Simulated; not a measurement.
# GePO (doublet): PBE, r2SCAN, PBE0, B3LYP, wB97M-V, B2PLYP, RPA-PBE over vertical spin and charge gaps, cc-pVTZ, part 2 of 3

Gaussian basis; cc-pVTZ, all electrons in the functionals, frozen cores in the correlation of double hybrids and RPA.

**13. PBE0, charge 1, triplet**

The input, in.yaml:

```yaml
crystal:
  periodic: [false, false, false]
  atoms:
    - {symbol: Ge, position_ang: [0.000000, 0.000000, 1.719200]}
    - {symbol: O, position_ang: [0.000000, 0.000000, -0.060500]}
    - {symbol: P, position_ang: [0.000000, 0.000000, -1.658700]}
basis:
  gaussian: {orbitals: cc-pVTZ}
total_charge: 1
magnetization: {spin_polarized: true, initial_magnetization: 2}
hamiltonian: {xc: {name: PBE0}}
output: {forces: true, orbitals: {seedname: orbitals}}
```

Command:

```sh
> dft run in.yaml --threads 2 --pin off --events-out ev --progress --plain --max-ram 24576MiB --backend cuda --devices 0, --max-vram 18GiB
```

Output, shortened:

```text
Functional definition: PBE0
  name "PBE0"
  cite "Adamo & Barone, J. Chem. Phys. 110, 6158 (1999) doi:10.1063/1.478522"
  cite "Perdew, Burke & Ernzerhof, Phys. Rev. Lett. 77, 3865 (1996) doi:10.1103/PhysRevLett.77.3865"
  parent pbe
[...]
865 factors; their error is unknown
[...]
mean field -67834.71490159 eV, -2492.8797926122 hartree, gradient 2.5e-5 eV, S^2 2.017100; 1 other end points of the search recorded, 0 dependent functions left out
[...]
reference -67834.71492745 eV, -2492.8797935625 hartree; 28, 26 occupied and 79, 81 virtual orbitals, 865 factors
Total energy: -67834.71492745 eV, -2492.8797935625 hartree
Atom 0 at     0.000000     0.000000     1.719200 Å, force    -0.000000    -0.000000    -1.227972 eV/Å
Atom 1 at     0.000000     0.000000    -0.060500 Å, force     0.000000    -0.000000     1.659483 eV/Å
Atom 2 at     0.000000     0.000000    -1.658700 Å, force    -0.000000     0.000000    -0.431511 eV/Å
Dipole moment:     0.000000     0.000000     0.254800 e Å
```

Wall time 6 s (1 × H100 (card shared with other runs) with 2 threads of AMD EPYC 7R13, shared host); peak host memory 0.79 GiB.

From the report: ⟨S²⟩ of the determinant 2.017 (pure triplet: 2.00).

From charge 0, doublet: +660.6 kJ/mol.

The fields below are evaluated on a grid from the run's orbitals.

Frontier orbitals at PBE0/cc-pVTZ (alpha spin), with the share of their density that lies nearest to each atom:

```csv
orbital,energy (eV),lies on
HOMO,-11.52,P3 70 %; Ge1 19 %; O2 11 %
LUMO,-8.66,Ge1 70 %; O2 16 %; P3 14 %
```

ELF in a plane through or near 3 of the atoms.

Ten even steps from ' ' (0.00) to '@' (0.92):
```
                                                        
            ........                  ....              
          ..--====::..              ..--==--::..        
        ::==**####++::            ..--**####**==..      
      ..--++##%%%%**--..    ......::==##%%%%##**--      
      ..==##@@@@@@##==....----::::--==##%%@@@@%%**      
      ::**%%@@@@@@##++--==****++--::--==++%%@@@@%%::    
      --**%%@@%%==--==++##%%%%##--....::::++%%@@@@==    
      --##%%##----::::##%%##%%%%==..++**==--##@@@@**..  
      ==##%%**--##**::##%%::**%%==::**++**--**@@@@**..  
      ==##%%++--##**::##%%..**%%==::**++**--**@@@@**..  
      --##%%##::==--::##%%%%%%%%==..++##==--##@@@@**..  
      --**%%@@##==--==++##%%%%##--..::::::++%%@@@@==    
      ::**%%@@@@@@##++--==****++--::--==++%%@@@@%%::    
      ..==##@@@@@@##==....----::::--==##%%@@@@%%**      
      ..--++##%%%%**--..    ......::==##%%%%##**--      
        ::==**####++::            ..--**####**==..      
          ..--====::..              ..--==--::..        
              ......                  ....              
                                                        
```
The map spans 8.6 Å across and 5.2 Å up, centred on the molecule. Atoms in the plane (x, y in Å): Ge1 (1.7, 0.0), O2 (-0.1, 0.0), P3 (-1.7, 0.0).

log10 of the density (e/Å³) in the same plane.

Values, 10 rows by 14 columns:
```
-4.0 -4.0 -3.3 -3.0 -2.8 -3.0 -3.3 -3.6 -3.2 -3.0 -3.0 -3.2 -3.6 -4.0
-4.0 -3.4 -2.6 -2.1 -1.9 -2.1 -2.3 -2.4 -2.3 -2.1 -2.1 -2.4 -2.9 -3.7
-3.8 -3.0 -2.1 -1.5 -1.2 -1.4 -1.6 -1.6 -1.6 -1.4 -1.4 -1.7 -2.3 -3.3
-3.5 -2.6 -1.5 -0.7 -0.4 -0.6 -0.6 -0.5 -0.8 -0.6 -0.5 -1.0 -1.7 -2.9
-3.3 -2.3 -1.1 -0.3  0.9  0.0  0.3  0.5 -0.1  1.0  0.8 -0.5 -1.3 -2.6
-3.3 -2.3 -1.0 -0.2  1.7  0.3  0.6  0.9  0.0  1.6  1.3 -0.4 -1.3 -2.5
-3.4 -2.4 -1.2 -0.4 -0.1 -0.3 -0.1  0.0 -0.4  0.0  0.0 -0.7 -1.5 -2.7
-3.6 -2.8 -1.7 -1.1 -0.8 -1.0 -1.1 -1.1 -1.2 -1.0 -1.0 -1.3 -2.0 -3.1
-3.9 -3.1 -2.2 -1.7 -1.4 -1.6 -1.8 -1.9 -1.8 -1.6 -1.6 -1.9 -2.5 -3.4
-4.0 -3.7 -2.9 -2.5 -2.4 -2.5 -2.8 -3.0 -2.8 -2.5 -2.5 -2.8 -3.2 -4.0
```
The map spans 8.6 Å across and 5.2 Å up, centred on the molecule. Atoms in the plane (x, y in Å): Ge1 (1.7, 0.0), O2 (-0.1, 0.0), P3 (-1.7, 0.0).

On the surface of density 0.002 e/bohr³ the electrostatic potential runs from 4.42 V near P3 to 7.16 V near Ge1.

The spin density lies nearest to P3 73 %; Ge1 19 %; O2 9 %.

**14. B3LYP, charge 0, doublet**

The input, in.yaml:

```yaml
crystal:
  periodic: [false, false, false]
  atoms:
    - {symbol: Ge, position_ang: [0.000000, 0.000000, 1.719200]}
    - {symbol: O, position_ang: [0.000000, 0.000000, -0.060500]}
    - {symbol: P, position_ang: [0.000000, 0.000000, -1.658700]}
basis:
  gaussian: {orbitals: cc-pVTZ}
magnetization: {spin_polarized: true, initial_magnetization: 1}
hamiltonian: {xc: {name: B3LYP}}
```

The command is unchanged.

Output, shortened:

```text
Functional definition: B3LYP
  name "B3LYP"
  cite "Stephens, Devlin, Chabalowski & Frisch, J. Phys. Chem. 98, 11623 (1994) doi:10.1021/j100096a001"
  cite "Becke, Phys. Rev. A 38, 3098 (1988) doi:10.1103/PhysRevA.38.3098"
  cite "Lee, Yang & Parr, Phys. Rev. B 37, 785 (1988) doi:10.1103/PhysRevB.37.785"
  cite "Vosko, Wilk & Nusair, Can. J. Phys. 58, 1200 (1980) doi:10.1139/p80-159"
[...]
849 factors; their error is unknown
[...]
mean field -67856.24149714 eV, -2493.6708804073 hartree, gradient 1.9e-5 eV, S^2 1.471335; 9 other end points of the search recorded, 0 dependent functions left out
reference -67856.24170305 eV, -2493.6708879745 hartree; 28, 27 occupied and 79, 80 virtual orbitals, 849 factors
Total energy: -67856.24170305 eV, -2493.6708879745 hartree
```

It took 6 s on 1 × H100 (card shared with other runs) with 2 threads of AMD EPYC 7R13, shared host; peak host memory 0.79 GiB.

From the report: ⟨S²⟩ of the determinant 1.471 (pure doublet: 0.75). The determinant is far from a pure spin state, so its energy mixes those of several spin states (harmless only where they are near-degenerate, as at dissociation).

**15. B3LYP, charge 0, quartet**

in.yaml: that of step 14 with these lines changed.

```diff
@@ -8,3 +8,3 @@
   gaussian: {orbitals: cc-pVTZ}
-magnetization: {spin_polarized: true, initial_magnetization: 1}
+magnetization: {spin_polarized: true, initial_magnetization: 3}
 hamiltonian: {xc: {name: B3LYP}}
```

Launched as before.

Output, shortened:

```text
Functional definition: B3LYP
  name "B3LYP"
  cite "Stephens, Devlin, Chabalowski & Frisch, J. Phys. Chem. 98, 11623 (1994) doi:10.1021/j100096a001"
  cite "Becke, Phys. Rev. A 38, 3098 (1988) doi:10.1103/PhysRevA.38.3098"
  cite "Lee, Yang & Parr, Phys. Rev. B 37, 785 (1988) doi:10.1103/PhysRevB.37.785"
  cite "Vosko, Wilk & Nusair, Can. J. Phys. 58, 1200 (1980) doi:10.1139/p80-159"
[...]
849 factors; their error is unknown
[...]
mean field -67855.99813930 eV, -2493.6619371719 hartree, gradient 1.4e-5 eV, S^2 3.759346; 1 other end points of the search recorded, 0 dependent functions left out
reference -67855.99834147 eV, -2493.6619446012 hartree; 29, 26 occupied and 78, 81 virtual orbitals, 849 factors
Total energy: -67855.99834147 eV, -2493.6619446012 hartree
```

Wall time 8 s (1 × H100 (card shared with other runs) with 2 threads of AMD EPYC 7R13, shared host); peak host memory 0.78 GiB.

From the report: ⟨S²⟩ of the determinant 3.759 (pure quartet: 3.75).

From charge 0, doublet: +23.5 kJ/mol.

**16. B3LYP, charge 1, singlet**

in.yaml: that of step 15 with these lines changed.

```diff
@@ -8,3 +8,4 @@
   gaussian: {orbitals: cc-pVTZ}
-magnetization: {spin_polarized: true, initial_magnetization: 3}
+total_charge: 1
+magnetization: {spin_polarized: true, initial_magnetization: 0}
 hamiltonian: {xc: {name: B3LYP}}
```

Command:

```sh
> dft run in.yaml --threads 1 --pin off --events-out ev --progress --plain --max-ram 4096MiB --backend cpu
```

Output, shortened:

```text
Functional definition: B3LYP
  name "B3LYP"
  cite "Stephens, Devlin, Chabalowski & Frisch, J. Phys. Chem. 98, 11623 (1994) doi:10.1021/j100096a001"
  cite "Becke, Phys. Rev. A 38, 3098 (1988) doi:10.1103/PhysRevA.38.3098"
  cite "Lee, Yang & Parr, Phys. Rev. B 37, 785 (1988) doi:10.1103/PhysRevB.37.785"
  cite "Vosko, Wilk & Nusair, Can. J. Phys. 58, 1200 (1980) doi:10.1139/p80-159"
[...]
849 factors; their error is unknown
[...]
mean field -67849.23453345 eV, -2493.4133792412 hartree, gradient 1.1e-5 eV, S^2 1.012296; 5 other end points of the search recorded, 0 dependent functions left out
reference -67849.23473868 eV, -2493.4133867832 hartree; 27, 27 occupied and 80, 80 virtual orbitals, 849 factors
Total energy: -67849.23473868 eV, -2493.4133867832 hartree
```

Run time: 14 s. Hardware: 1 thread of AMD EPYC 7R13, shared host; peak memory 0.32 GiB.

From the report: ⟨S²⟩ of the determinant 1.012 (pure singlet: 0.00). The determinant is far from a pure spin state, so its energy mixes those of several spin states (harmless only where they are near-degenerate, as at dissociation).

From charge 0, doublet: +676.1 kJ/mol.

**17. B3LYP, charge 1, triplet**

in.yaml: that of step 16 with these lines changed.

```diff
@@ -9,3 +9,3 @@
 total_charge: 1
-magnetization: {spin_polarized: true, initial_magnetization: 0}
+magnetization: {spin_polarized: true, initial_magnetization: 2}
 hamiltonian: {xc: {name: B3LYP}}
```

Command:

```sh
> dft run in.yaml --threads 2 --pin off --events-out ev --progress --plain --max-ram 24576MiB --backend cuda --devices 0, --max-vram 18GiB
```

Output, shortened:

```text
Functional definition: B3LYP
  name "B3LYP"
  cite "Stephens, Devlin, Chabalowski & Frisch, J. Phys. Chem. 98, 11623 (1994) doi:10.1021/j100096a001"
  cite "Becke, Phys. Rev. A 38, 3098 (1988) doi:10.1103/PhysRevA.38.3098"
  cite "Lee, Yang & Parr, Phys. Rev. B 37, 785 (1988) doi:10.1103/PhysRevB.37.785"
  cite "Vosko, Wilk & Nusair, Can. J. Phys. 58, 1200 (1980) doi:10.1139/p80-159"
[...]
849 factors; their error is unknown
[...]
mean field -67849.44606562 eV, -2493.4211529052 hartree, gradient 1.7e-5 eV, S^2 2.011486; 1 other end points of the search recorded, 0 dependent functions left out
reference -67849.44627115 eV, -2493.4211604584 hartree; 28, 26 occupied and 79, 81 virtual orbitals, 849 factors
Total energy: -67849.44627115 eV, -2493.4211604584 hartree
```

Run time: 3.9 s. Hardware: 1 × H100 (card shared with other runs) with 2 threads of AMD EPYC 7R13, shared host; peak host memory 0.78 GiB.

From the report: ⟨S²⟩ of the determinant 2.011 (pure triplet: 2.00).

From charge 0, doublet: +655.7 kJ/mol.

**18. wB97M-V, charge 0, doublet**

in.yaml: that of step 17 with these lines changed.

```diff
@@ -8,4 +8,4 @@
   gaussian: {orbitals: cc-pVTZ}
-total_charge: 1
-magnetization: {spin_polarized: true, initial_magnetization: 2}
-hamiltonian: {xc: {name: B3LYP}}
+magnetization: {spin_polarized: true, initial_magnetization: 1}
+hamiltonian: {xc: {name: wB97M-V}}
+output: {orbitals: {seedname: orbitals}}
```

Same command.

Output, shortened:

```text
Functional definition: wB97M-V
  name "wB97M-V"
  cite "Mardirossian & Head-Gordon, J. Chem. Phys. 144, 214110 (2016) doi:10.1063/1.4952647"
  cite "Becke, J. Chem. Phys. 107, 8554 (1997) doi:10.1063/1.475007"
  cite "Vydrov & Van Voorhis, J. Chem. Phys. 133, 244103 (2010) doi:10.1063/1.3521275"
  # Of w^i u^j: cxij and so on, Table III.
[...]
  gx(w, u) = 1 - cx + cx01*u + cx10*w
[...]
      + integral(e_c_pw_mod_opposite_spin*gos(b97_w_opposite, b97_u_opposite)) + vv10(b, c)
839 factors; their error is unknown
141 factors; integrals over basis functions are off by at most 1.2e-4 eV
[...]
mean field -67850.28558278 eV, -2493.4520045920 hartree, gradient 1.9e-5 eV, S^2 1.621128; 6 other end points of the search recorded, 0 dependent functions left out
reference -67850.28561583 eV, -2493.4520058063 hartree; 28, 27 occupied and 79, 80 virtual orbitals, 839 factors
Total energy: -67850.28561583 eV, -2493.4520058063 hartree
```

Wall time 11 s (1 × H100 (card shared with other runs) with 2 threads of AMD EPYC 7R13, shared host); peak host memory 0.9 GiB.

From the report: ⟨S²⟩ of the determinant 1.621 (pure doublet: 0.75). The determinant is far from a pure spin state, so its energy mixes those of several spin states (harmless only where they are near-degenerate, as at dissociation).

**19. wB97M-V, charge 0, quartet**

in.yaml: that of step 18 with these lines changed.

```diff
@@ -8,3 +8,3 @@
   gaussian: {orbitals: cc-pVTZ}
-magnetization: {spin_polarized: true, initial_magnetization: 1}
+magnetization: {spin_polarized: true, initial_magnetization: 3}
 hamiltonian: {xc: {name: wB97M-V}}
```

The command is unchanged.

Output, shortened:

```text
Functional definition: wB97M-V
  name "wB97M-V"
  cite "Mardirossian & Head-Gordon, J. Chem. Phys. 144, 214110 (2016) doi:10.1063/1.4952647"
  cite "Becke, J. Chem. Phys. 107, 8554 (1997) doi:10.1063/1.475007"
  cite "Vydrov & Van Voorhis, J. Chem. Phys. 133, 244103 (2010) doi:10.1063/1.3521275"
  # Of w^i u^j: cxij and so on, Table III.
[...]
  gx(w, u) = 1 - cx + cx01*u + cx10*w
[...]
      + integral(e_c_pw_mod_opposite_spin*gos(b97_w_opposite, b97_u_opposite)) + vv10(b, c)
839 factors; their error is unknown
141 factors; integrals over basis functions are off by at most 1.2e-4 eV
[...]
mean field -67850.11651696 eV, -2493.4457915376 hartree, gradient 9.0e-6 eV, S^2 3.756916; 0 other end points of the search recorded, 0 dependent functions left out
reference -67850.11654940 eV, -2493.4457927296 hartree; 29, 26 occupied and 78, 81 virtual orbitals, 839 factors
Total energy: -67850.11654940 eV, -2493.4457927296 hartree
```

It took 6.5 s on 1 × H100 (card shared with other runs) with 2 threads of AMD EPYC 7R13, shared host; peak host memory 0.86 GiB.

From the report: ⟨S²⟩ of the determinant 3.757 (pure quartet: 3.75).

From charge 0, doublet: +16.3 kJ/mol.

**20. wB97M-V, charge 1, singlet**

in.yaml: that of step 19 with these lines changed.

```diff
@@ -8,4 +8,5 @@
   gaussian: {orbitals: cc-pVTZ}
-magnetization: {spin_polarized: true, initial_magnetization: 3}
+total_charge: 1
+magnetization: {spin_polarized: true, initial_magnetization: 0}
 hamiltonian: {xc: {name: wB97M-V}}
-output: {orbitals: {seedname: orbitals}}
+output: {forces: true, orbitals: {seedname: orbitals}}
```

Command:

```sh
> dft run in.yaml --threads 1 --pin off --events-out ev --progress --plain --max-ram 4096MiB --backend cpu
```

Output:

```text
Functional definition: wB97M-V
  name "wB97M-V"
  cite "Mardirossian & Head-Gordon, J. Chem. Phys. 144, 214110 (2016) doi:10.1063/1.4952647"
  cite "Becke, J. Chem. Phys. 107, 8554 (1997) doi:10.1063/1.475007"
  cite "Vydrov & Van Voorhis, J. Chem. Phys. 133, 244103 (2010) doi:10.1063/1.3521275"
  # Of w^i u^j: cxij and so on, Table III.
  parameter omega = 0.3/bohr
  parameter cx = 0.15
  parameter cx01 = 1.007
  parameter cx10 = 0.259
  parameter css00 = 0.443
  parameter css04 = -1.437
  parameter css10 = -4.535
  parameter css20 = -3.390
  parameter css43 = 4.278
  parameter cos00 = 1.000
  parameter cos10 = 1.358
  parameter cos20 = 2.924
  parameter cos21 = -8.812
  parameter cos60 = -1.390
  parameter cos61 = 9.142
  parameter b = 6.0
  parameter c = 0.01
  gx(w, u) = 1 - cx + cx01*u + cx10*w
  gss(w, u) = css00 + css04*u^4 + css10*w + css20*w^2 + css43*w^4*u^3
  gos(w, u) = cos00 + cos10*w + (cos20 + cos21*u)*w^2 + (cos60 + cos61*u)*w^6
  exchange = spin_sum(e_x_unif_sr(omega)*gx(b97_w, b97_u_x)) + cx*exact_x_sr(omega) + exact_x_lr(omega)
  correlation = spin_sum(e_c_pw_mod_same_spin*gss(b97_w, b97_u_same))
      + integral(e_c_pw_mod_opposite_spin*gos(b97_w_opposite, b97_u_opposite)) + vv10(b, c)
839 factors; their error is unknown
141 factors; integrals over basis functions are off by at most 1.2e-4 eV
mean field evaluation 1: about -67827.0837 eV, gradient 6.6e1 eV
mean field evaluation 2: about -67749.7869 eV, gradient 1.4e2 eV
mean field evaluation 4: about -67842.2688 eV, gradient 4.6e0 eV
mean field evaluation 8: about -67842.4036 eV, gradient 1.2e-1 eV
mean field evaluation 16: about -67842.5720 eV, gradient 1.3e-4 eV
mean field evaluation 32: about -67843.1553 eV, gradient 1.2e-5 eV
mean field evaluation 64: about -67842.6498 eV, gradient 3.4e-4 eV
mean field evaluation 96: about -67843.1553 eV, gradient 1.2e-5 eV
mean field -67843.15534287 eV, -2493.1899731081 hartree, gradient 1.2e-5 eV, S^2 1.010557; 9 other end points of the search recorded, 0 dependent functions left out
the calculation of the forces begins
reference -67843.15538107 eV, -2493.1899745121 hartree; 27, 27 occupied and 80, 80 virtual orbitals, 839 factors
Total energy: -67843.15538107 eV, -2493.1899745121 hartree
Atom 0 at     0.000000     0.000000     1.719200 Å, force    -0.000000     0.000000    -1.517151 eV/Å
Atom 1 at     0.000000     0.000000    -0.060500 Å, force     0.000000    -0.000000     2.159804 eV/Å
Atom 2 at     0.000000     0.000000    -1.658700 Å, force    -0.000000     0.000000    -0.642653 eV/Å
Dipole moment:     0.000000     0.000000     0.348907 e Å
```

Wall time 72 s (1 thread of AMD EPYC 7R13, shared host); peak memory 0.57 GiB.

From the report: ⟨S²⟩ of the determinant 1.011 (pure singlet: 0.00). The determinant is far from a pure spin state, so its energy mixes those of several spin states (harmless only where they are near-degenerate, as at dissociation).

From charge 0, doublet: +688.0 kJ/mol.

**21. wB97M-V, charge 1, triplet**

in.yaml: that of step 20 with these lines changed.

```diff
@@ -9,3 +9,3 @@
 total_charge: 1
-magnetization: {spin_polarized: true, initial_magnetization: 0}
+magnetization: {spin_polarized: true, initial_magnetization: 2}
 hamiltonian: {xc: {name: wB97M-V}}
```

Command:

```sh
> dft run in.yaml --threads 2 --pin off --events-out ev --progress --plain --max-ram 24576MiB --backend cuda --devices 0, --max-vram 18GiB
```

Output:

```text
Functional definition: wB97M-V
  name "wB97M-V"
  cite "Mardirossian & Head-Gordon, J. Chem. Phys. 144, 214110 (2016) doi:10.1063/1.4952647"
  cite "Becke, J. Chem. Phys. 107, 8554 (1997) doi:10.1063/1.475007"
  cite "Vydrov & Van Voorhis, J. Chem. Phys. 133, 244103 (2010) doi:10.1063/1.3521275"
  # Of w^i u^j: cxij and so on, Table III.
  parameter omega = 0.3/bohr
  parameter cx = 0.15
  parameter cx01 = 1.007
  parameter cx10 = 0.259
  parameter css00 = 0.443
  parameter css04 = -1.437
  parameter css10 = -4.535
  parameter css20 = -3.390
  parameter css43 = 4.278
  parameter cos00 = 1.000
  parameter cos10 = 1.358
  parameter cos20 = 2.924
  parameter cos21 = -8.812
  parameter cos60 = -1.390
  parameter cos61 = 9.142
  parameter b = 6.0
  parameter c = 0.01
  gx(w, u) = 1 - cx + cx01*u + cx10*w
  gss(w, u) = css00 + css04*u^4 + css10*w + css20*w^2 + css43*w^4*u^3
  gos(w, u) = cos00 + cos10*w + (cos20 + cos21*u)*w^2 + (cos60 + cos61*u)*w^6
  exchange = spin_sum(e_x_unif_sr(omega)*gx(b97_w, b97_u_x)) + cx*exact_x_sr(omega) + exact_x_lr(omega)
  correlation = spin_sum(e_c_pw_mod_same_spin*gss(b97_w, b97_u_same))
      + integral(e_c_pw_mod_opposite_spin*gos(b97_w_opposite, b97_u_opposite)) + vv10(b, c)
839 factors; their error is unknown
141 factors; integrals over basis functions are off by at most 1.2e-4 eV
mean field evaluation 1: about -67828.3223 eV, gradient 6.5e1 eV
mean field evaluation 2: about -67746.6145 eV, gradient 1.4e2 eV
mean field evaluation 4: about -67843.2056 eV, gradient 3.8e0 eV
mean field evaluation 8: about -67843.3047 eV, gradient 1.8e-1 eV
mean field evaluation 16: about -67843.4740 eV, gradient 2.2e-4 eV
mean field -67843.47403560 eV, -2493.2016848500 hartree, gradient 9.9e-6 eV, S^2 2.012197; 1 other end points of the search recorded, 0 dependent functions left out
the calculation of the forces begins
reference -67843.47407362 eV, -2493.2016862470 hartree; 28, 26 occupied and 79, 81 virtual orbitals, 839 factors
Total energy: -67843.47407362 eV, -2493.2016862470 hartree
Atom 0 at     0.000000     0.000000     1.719200 Å, force    -0.000000     0.000000    -1.729350 eV/Å
Atom 1 at     0.000000     0.000000    -0.060500 Å, force     0.000000    -0.000000     2.759831 eV/Å
Atom 2 at     0.000000     0.000000    -1.658700 Å, force    -0.000000     0.000000    -1.030481 eV/Å
Dipole moment:     0.000000     0.000000     0.400349 e Å
```

It took 6 s on 1 × H100 (card shared with other runs) with 2 threads of AMD EPYC 7R13, shared host; peak host memory 0.88 GiB.

From the report: ⟨S²⟩ of the determinant 2.012 (pure triplet: 2.00).

From charge 0, doublet: +657.2 kJ/mol.

**22. B2PLYP, charge 0, doublet**

The input, in.yaml:

```yaml
crystal:
  periodic: [false, false, false]
  atoms:
    - {symbol: Ge, position_ang: [0.000000, 0.000000, 1.719200]}
    - {symbol: O, position_ang: [0.000000, 0.000000, -0.060500]}
    - {symbol: P, position_ang: [0.000000, 0.000000, -1.658700]}
basis:
  gaussian: {orbitals: cc-pVTZ}
magnetization: {spin_polarized: true, initial_magnetization: 1}
hamiltonian: {xc: {name: B2PLYP}}
correlation: {electrons: outside_noble_gas}
```

Same command.

Output, shortened:

```text
Functional definition: B2PLYP
  name "B2PLYP"
  cite "Grimme, J. Chem. Phys. 124, 034108 (2006) doi:10.1063/1.2148954"
  cite "Becke, Phys. Rev. A 38, 3098 (1988) doi:10.1103/PhysRevA.38.3098"
  cite "Lee, Yang & Parr, Phys. Rev. B 37, 785 (1988) doi:10.1103/PhysRevB.37.785"
[...]
669 factors; integrals over basis functions are off by at most 1.1e-3 eV
[...]
mean field -67834.97941267 eV, -2492.8895132150 hartree, gradient 1.5e-6 eV, S^2 1.671321; 6 other end points of the search recorded, 0 dependent functions left out
20 core orbitals not correlated: weight in the atoms' cores, before any rotation towards them, 0.991 or more for the frozen orbitals, at most 0.012 for the correlated occupied ones
reference -67834.97954280 eV, -2492.8895179974 hartree; 8, 7 occupied and 79, 80 virtual orbitals, 669 factors
second order -13.82650006 eV of doubles, -0.00000000 eV of singles
Total energy: -67838.71269782 eV, -2493.0267089138 hartree
```

It took 12 s on 1 × H100 (card shared with other runs) with 2 threads of AMD EPYC 7R13, shared host; peak host memory 0.78 GiB.

From the report: ⟨S²⟩ of the determinant 1.671 (pure doublet: 0.75). The determinant is far from a pure spin state, so its energy mixes those of several spin states (harmless only where they are near-degenerate, as at dissociation).

(Continued in part 3 of 3.)
